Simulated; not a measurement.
# Ti in [Ar] 3d2 4s2: an all-electron calculation

Aim: the levels, the sizes of the orbitals and the parts of the energy of neutral titanium.

Method: Dirac Kohn-Sham, PBE, spin-unpolarised, spherical densities, finite nucleus; open shells are shared between the two j in proportion to 2j + 1. Code: a radial shooting solver on a logarithmic mesh, Libxc functionals.

**Experimental background.**

NIST reports: ionisation energy of Ti 6.82812 eV.

How close the calculation comes is told below.

## Step 1: The system

```
element            : titanium (Z = 22)
charge             : 0
electrons          : 22
configuration      : [Ar] 3d2 4s2
nuclear rms radius : 3.5921 fm
```

The outer shells:

Ti
```
[Ar] core
3d [↑ ][↑ ][  ][  ][  ]
4s [↑↓]
```

In the logs a row gives level, spin channel, occupation and eigenvalue; Etot, Ekin, Encl (electron-nucleus), Eh (Hartree) and Exc are energies, all in hartree; err is the last residual, it the number of iterations.

## Step 2: Self-consistent calculation

Input:

```text
Z 22
configuration [Ar] 3d2 4s2
relativity Dirac
functional pbe,pbe
spin unpolarised
j_filling average
nucleus finite rms 3.5921 fm
c 137.035999084
```

Standard output:

```text
1s1/2   1   2.0000        -178.89747340
2s1/2   1   2.0000         -19.72766502
2p1/2   1   2.0000         -16.46357345
2p3/2   1   4.0000         -16.25144084
3s1/2   1   2.0000          -2.30135365
3p1/2   1   2.0000          -1.44400736
3p3/2   1   4.0000          -1.41983306
3d3/2   1   0.8000          -0.15756329
3d5/2   1   1.2000          -0.15586727
4s1/2   1   2.0000          -0.16414365
Etot -853.5711940469201
Ekin 861.8893777352687
Encl -2030.4786637823036
Eh 356.95790072997806
Exc -41.93980872986331
err 5.898746515145547e-10
it 14
```

## Step 3: Shells

Radial moments (bohr):

| level | occupation | energy (eV) | <r> | outermost maximum (interpolated) | 90 % within | nodes |
| --- | --- | --- | --- | --- | --- | --- |
| 1s1/2 | 2 | -4868.0 | 0.06959 | 0.0455 | 0.124 | 0 |
| 2s1/2 | 2 | -536.82 | 0.3248 | 0.269 | 0.505 | 1 |
| 2p1/2 | 2 | -448.00 | 0.2881 | 0.218 | 0.474 | 0 |
| 2p3/2 | 4 | -442.22 | 0.2908 | 0.220 | 0.478 | 0 |
| 3s1/2 | 2 | -62.623 | 1.007 | 0.870 | 1.51 | 2 |
| 3p1/2 | 2 | -39.293 | 1.081 | 0.898 | 1.67 | 1 |
| 3p3/2 | 4 | -38.636 | 1.089 | 0.904 | 1.68 | 1 |
| 4s1/2 | 2 | -4.467 | 3.514 | 2.92 | 5.31 | 3 |
| 3d3/2 | 0.8 | -4.288 | 1.613 | 0.980 | 2.89 | 0 |
| 3d5/2 | 1.2 | -4.241 | 1.620 | 0.982 | 2.91 | 0 |

The radial density on a logarithmic grid:

| r (bohr) | 4πr²ρ (e/bohr) |
| --- | --- |
| 0.00228 | 0.4604 |
| 0.00343 | 0.9792 |
| 0.00516 | 2.030 |
| 0.00776 | 4.052 |
| 0.0116 | 7.547 |
| 0.0174 | 13.08 |
| 0.0262 | 19.97 |
| 0.0394 | 25.39 |
| 0.0592 | 25.29 |
| 0.0890 | 20.64 |
| 0.134 | 20.83 |
| 0.200 | 27.31 |
| 0.300 | 23.69 |
| 0.452 | 10.48 |
| 0.679 | 8.881 |
| 1.02 | 9.542 |
| 1.54 | 3.966 |
| 2.31 | 1.283 |
| 3.45 | 0.7545 |
| 5.18 | 0.2226 |
| 7.79 | 0.01858 |

Radial Coulomb (F) and exchange (G) integrals, eV:

| integral | shells | value |
| --- | --- | --- |
| F0 | 3d5/2, 3d5/2 | 15.938 |
| F2 | 3d5/2, 3d5/2 | 7.054 |
| F4 | 3d5/2, 3d5/2 | 4.332 |
| F0 | 3d5/2, 3d3/2 | 15.968 |
| F2 | 3d5/2, 3d3/2 | 7.069 |
| F4 | 3d5/2, 3d3/2 | 4.341 |
| G0 | 3d5/2, 3d3/2 | 15.961 |
| G2 | 3d5/2, 3d3/2 | 7.066 |
| G4 | 3d5/2, 3d3/2 | 4.340 |
| F0 | 3d5/2, 4s1/2 | 8.668 |

X-ray form factor f at sin θ/λ (1/Å): 0.05: 21.20, 0.15: 17.61, 0.25: 14.53, 0.4: 10.87, 0.6: 8.02, 1: 5.74, 1.5: 3.66.

## Step 4: What came out

```
                        quantity                   value
                    total energy      -853.57119 hartree
exchange-correlation share of it                  4.91 %
                            −T/E                  1.0097
          highest occupied level        3d5/2, -4.241 eV
    most extended occupied level  4s1/2, <r> = 3.51 bohr
 radius at density 0.001 e/bohr³               4.84 bohr
    maxima of the radial density                       3
         ionisation energy, NIST         6.828 (exp.) eV
```

What this shows: The radial density shows 3 maxima for 4 occupied principal shells; where shells overlap, one shows as a shoulder or not at all. Relativity lifts −T/E to 1.010. Minus the highest eigenvalue, 4.241 eV, is 62 % of the tabulated ionisation energy (6.828 eV); the potential of a semilocal functional falls off too fast, so its top eigenvalue is too shallow. Spin polarisation and multiplet splitting are left out.

Time and hardware: the run behind this took 0.1 s on one thread (processor not recorded).
